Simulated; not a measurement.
# C2H8O4Si: reading failed and doubtful runs

3 inputs were typed for C2H8O4Si. Each is run as it stands; the log then has to tell whether the result can be used.

Computed with an electronic-structure code, Gaussian basis. Level: the settings change from run to run.

### 1 The geometry

The structure was relaxed beforehand with PBE0-D4 in a triple-zeta def2 set.

SMILES `CO[Si](O)(O)OC`, 15 atoms, charge 0, spin multiplicity 1.

Atoms are counted from 1 here; the program's logs count them from 0.

Bond lengths: C1–O2 1.412 Å, C1–H8 1.091 Å, C1–H9 1.095 Å, C1–H10 1.094 Å, O2–Si3 1.626 Å, Si3–O4 1.630 Å, Si3–O5 1.630 Å, Si3–O6 1.626 Å, O4–H11 0.958 Å, O5–H12 0.958 Å, O6–C7 1.412 Å, C7–H13 1.095 Å, C7–H14 1.091 Å, C7–H15 1.094 Å. Angles: O2–C1–H8 108.1°, O2–C1–H9 111.1°, O2–C1–H10 111.2°, H8–C1–H9 108.6°, H8–C1–H10 109.0°, H9–C1–H10 108.7°, C1–O2–Si3 124.3°, O2–Si3–O4 106.5°, O2–Si3–O5 107.0°, O2–Si3–O6 115.1°, O4–Si3–O5 115.1°, O4–Si3–O6 107.0°, O5–Si3–O6 106.5°, Si3–O4–H11 116.8°, Si3–O5–H12 116.8°, Si3–O6–C7 124.3°, O6–C7–H13 111.1°, O6–C7–H14 108.1° and more.

### 2 Attempt 1

Input file in.yaml:

```yaml
crystal:
  periodic: [false, false, false]
  atoms:
    - {symbol: C, position_ang: [-0.979093, 2.061363, 0.178824]}
    - {symbol: O, position_ang: [-1.063424, 0.695166, 0.523444]}
    - {symbol: Si, position_ang: [-0.470868, -0.517489, -0.383314]}
    - {symbol: O, position_ang: [-0.995047, -1.902980, 0.297392]}
    - {symbol: O, position_ang: [-0.978950, -0.262588, -1.911250]}
    - {symbol: O, position_ang: [1.151777, -0.601935, -0.444628]}
    - {symbol: C, position_ang: [1.970842, -0.978703, 0.641442]}
    - {symbol: H, position_ang: [-1.561077, 2.631147, 0.904923]}
    - {symbol: H, position_ang: [-1.382458, 2.293505, -0.521335]}
    - {symbol: H, position_ang: [-1.382458, 2.243505, -0.821335]}
    - {symbol: H, position_ang: [-1.877640, -1.894964, 0.669274]}
    - {symbol: H, position_ang: [-0.492130, -0.704078, -2.607973]}
    - {symbol: H, position_ang: [1.941013, -0.227687, 1.437595]}
    - {symbol: H, position_ang: [2.996948, -1.062016, 0.279858]}
    - {symbol: H, position_ang: [1.660918, -1.942133, 1.056110]}
basis:
  gaussian: {orbitals: def2-SVP, fitting: {mean_field: def2-universal-jkfit}}
magnetization: {spin_polarized: true, initial_magnetization: 2}
hamiltonian: {xc: {name: B3LYP}}
```

Run with:

```
dft run in.yaml --threads 4 --pin off --events-out ev --progress --plain --max-ram 11315MiB
```

What it wrote:

```text
Functional definition: B3LYP
  name "B3LYP"
  cite "Stephens, Devlin, Chabalowski & Frisch, J. Phys. Chem. 98, 11623 (1994) doi:10.1021/j100096a001"
  cite "Becke, Phys. Rev. A 38, 3098 (1988) doi:10.1103/PhysRevA.38.3098"
  cite "Lee, Yang & Parr, Phys. Rev. B 37, 785 (1988) doi:10.1103/PhysRevB.37.785"
  cite "Vosko, Wilk & Nusair, Can. J. Phys. 58, 1200 (1980) doi:10.1139/p80-159"
  parameter a0 = 0.2
  parameter ax = 0.72
  parameter ac = 0.81
  exchange = (1 - a0 - ax)*slater_x + ax*b88_x + a0*exact_x
  correlation = (1 - ac)*vwn_rpa_c + ac*lyp_c
730 factors; integrals over basis functions are off by at most 2.4e-1 eV
mean field evaluation 1: about -18223.0477 eV, gradient 6.1e1 eV
mean field evaluation 2: about -18211.1563 eV, gradient 8.4e1 eV
mean field evaluation 4: about -18236.8036 eV, gradient 3.1e0 eV
mean field evaluation 8: about -18236.8453 eV, gradient 1.9e-1 eV
mean field evaluation 16: about -18236.8465 eV, gradient 7.8e-4 eV
mean field -18236.84648818 eV, -670.1917470619 hartree, gradient 3.7e-5 eV, S^2 2.003262; 3 other end points of the search recorded, 0 dependent functions left out
reference -18236.84679013 eV, -670.1917581585 hartree; 34, 32 occupied and 108, 110 virtual orbitals, 730 factors
Total energy: -18236.84679013 eV, -670.1917581585 hartree
```

It took 6 s on 4 threads of Arm Neoverse V1, shared host.

Diagnosis: The run converged, but a converged run isn't a right one. One atom was put on top of another. The shortest distance is 0.30 Å (H9–H10), against 0.96 Å in the relaxed molecule. It also asks for charge 0 and multiplicity 3, another species or state than the molecule above. Its energy is no property of the relaxed molecule. Cure: restore the atom's position, and set charge and spin to those of the species named.

### 3 Attempt 2

Input file in.yaml:

```yaml
crystal:
  periodic: [false, false, false]
  atoms:
    - {symbol: C, position_ang: [-1.028048, 2.164431, 0.187765]}
    - {symbol: O, position_ang: [-1.116595, 0.729925, 0.549616]}
    - {symbol: Si, position_ang: [-0.494412, -0.543364, -0.402480]}
    - {symbol: O, position_ang: [-1.044799, -1.998129, 0.312262]}
    - {symbol: O, position_ang: [-1.027897, -0.275717, -2.006813]}
    - {symbol: O, position_ang: [1.209366, -0.632032, -0.466859]}
    - {symbol: C, position_ang: [2.069384, -1.027638, 0.673514]}
    - {symbol: H, position_ang: [-1.639131, 2.762704, 0.950170]}
    - {symbol: H, position_ang: [0.060258, 2.533537, 0.219383]}
    - {symbol: H, position_ang: [-1.451581, 2.355681, -0.862402]}
    - {symbol: H, position_ang: [-1.971522, -1.989712, 0.702738]}
    - {symbol: H, position_ang: [-0.516736, -0.739282, -2.738372]}
    - {symbol: H, position_ang: [2.038063, -0.239071, 1.509474]}
    - {symbol: H, position_ang: [3.146796, -1.115117, 0.293851]}
    - {symbol: H, position_ang: [1.743963, -2.039239, 1.108916]}
basis:
  gaussian: {orbitals: aug-cc-pVDZ, fitting: {mean_field: def2-universal-jkfit}}
magnetization: {spin_polarized: true, initial_magnetization: 0}
hamiltonian: {xc: {name: HF}, dispersion: d2}
scf: {lower_state_search: off}
output: {forces: true}
```

Same command.

What it wrote:

```text
Error: YAML parse error: error: line 22 column 43: hamiltonian.dispersion: `d2` is not `none`, `rvv10`, `d3bj`, `d3bjatm`, `d4` or a map `{method: …, s8: …, a1: …, a2_bohr: …}` (numbers without units, a2 in bohr) or `{method: …, functional: …}`
  --> <input>:22:43
   |
20 |   gaussian: {orbitals: aug-cc-pVDZ, fitting: {mean_field: def2-universal-jkfit}}
21 | magnetization: {spin_polarized: true, initial_magnetization: 0}
22 | hamiltonian: {xc: {name: HF}, dispersion: d2}
   |                                           ^ hamiltonian.dispersion: `d2` is not `none`, `rvv10`, `d3bj`, `d3bjatm`, `d4` or a map `{method: …, s8: …, a1: …, a2_bohr: …}` (numbers without units, a2 in bohr) or `{method: …, functional: …}`
23 | scf: {lower_state_search: off}
24 | output: {forces: true}
   |
```

Wall time 0.05 s (4 threads of Arm Neoverse V1, shared host).

What is wrong: Refused before any calculation. d2 isn't among the dispersion terms that the program offers. Its coordinates are also moved off the relaxed structure (shortest distance 1.01 Å, against 0.96 Å), and have to be restored too. Cure: name d3bj, d3bjatm, d4 or rvv10, or leave the key out.

### 4 Attempt 3

Input file in.yaml:

```yaml
crystal:
  periodic: [false, false, false]
  atoms:
    - {symbol: C, position_ang: [-0.979093, 2.061363, 0.178824]}
    - {symbol: O, position_ang: [-1.063424, 0.695166, 0.523444]}
    - {symbol: Si, position_ang: [-0.470868, -0.517489, -0.383314]}
    - {symbol: O, position_ang: [-0.995047, -1.902980, 0.297392]}
    - {symbol: O, position_ang: [-0.978950, -0.262588, -1.911250]}
    - {symbol: O, position_ang: [1.151777, -0.601935, -0.444628]}
    - {symbol: C, position_ang: [1.970842, -0.978703, 0.641442]}
    - {symbol: H, position_ang: [-1.561077, 2.631147, 0.904923]}
    - {symbol: H, position_ang: [0.057389, 2.412892, 0.208936]}
    - {symbol: H, position_ang: [-1.382458, 2.243505, -0.821335]}
    - {symbol: H, position_ang: [-1.877640, -1.894964, 0.669274]}
    - {symbol: H, position_ang: [-0.492130, -0.704078, -2.607973]}
    - {symbol: H, position_ang: [1.941013, -0.227687, 1.437595]}
    - {symbol: H, position_ang: [2.996948, -1.062016, 0.279858]}
    - {symbol: H, position_ang: [1.660918, -1.942133, 1.056110]}
basis:
  gaussian: {orbitals: def2-TZVPD}
magnetization: {spin_polarized: true, initial_magnetization: 8}
hamiltonian: {xc: {name: wB97M-V}}
output: {forces: true}
```

Same command.

What it wrote:

```text
Functional definition: wB97M-V
  name "wB97M-V"
  cite "Mardirossian & Head-Gordon, J. Chem. Phys. 144, 214110 (2016) doi:10.1063/1.4952647"
  cite "Becke, J. Chem. Phys. 107, 8554 (1997) doi:10.1063/1.475007"
  cite "Vydrov & Van Voorhis, J. Chem. Phys. 133, 244103 (2010) doi:10.1063/1.3521275"
  # Of w^i u^j: cxij and so on, Table III.
  parameter omega = 0.3/bohr
  parameter cx = 0.15
  parameter cx01 = 1.007
  parameter cx10 = 0.259
  parameter css00 = 0.443
  parameter css04 = -1.437
  parameter css10 = -4.535
  parameter css20 = -3.390
  parameter css43 = 4.278
  parameter cos00 = 1.000
  parameter cos10 = 1.358
  parameter cos20 = 2.924
  parameter cos21 = -8.812
  parameter cos60 = -1.390
  parameter cos61 = 9.142
  parameter b = 6.0
  parameter c = 0.01
  gx(w, u) = 1 - cx + cx01*u + cx10*w
  gss(w, u) = css00 + css04*u^4 + css10*w + css20*w^2 + css43*w^4*u^3
  gos(w, u) = cos00 + cos10*w + (cos20 + cos21*u)*w^2 + (cos60 + cos61*u)*w^6
  exchange = spin_sum(e_x_unif_sr(omega)*gx(b97_w, b97_u_x)) + cx*exact_x_sr(omega) + exact_x_lr(omega)
  correlation = spin_sum(e_c_pw_mod_same_spin*gss(b97_w, b97_u_same))
      + integral(e_c_pw_mod_opposite_spin*gos(b97_w_opposite, b97_u_opposite)) + vv10(b, c)
1776 factors; their error is unknown
660 factors; integrals over basis functions are off by at most 6.7e-6 eV
mean field evaluation 1: about -18228.7630 eV, gradient 5.3e1 eV
mean field evaluation 2: about -18178.6651 eV, gradient 1.2e2 eV
mean field evaluation 4: about -18239.3988 eV, gradient 5.9e0 eV
mean field evaluation 8: about -18239.9014 eV, gradient 1.2e0 eV
mean field evaluation 16: about -18241.9729 eV, gradient 9.0e-1 eV
Error: SIGTERM received: run cancelled behind 29 evaluations of the mean field
```

Run time: 94 s. Hardware: 4 threads of Arm Neoverse V1, shared host.

**Diagnosis.** The run hit its time limit. The spin is set far too high for this molecule. It asks for 8 unpaired electrons; the ground state has 0. Cure: set initial_magnetization back to that of the ground state.

### 5 Summary

| attempt | level | ended | cause | time |
| --- | --- | --- | --- | --- |
| 1 | B3LYP/def2-SVP | converged | one atom was put on top of another | 6 s |
| 2 | HF/aug-cc-pVDZ | refused | d2 isn't among the dispersion terms that the program offers | 0.05 s |
| 3 | wB97M-V/def2-TZVPD | timeout | the spin is set far too high for this molecule | 94 s |

**Reading.** 1 converged, 1 refused, 1 timeout. A refusal costs next to no computing time. The dangerous case is the input that converges on a wrong geometry, charge, spin, basis or grid: often only a look at the input shows it.
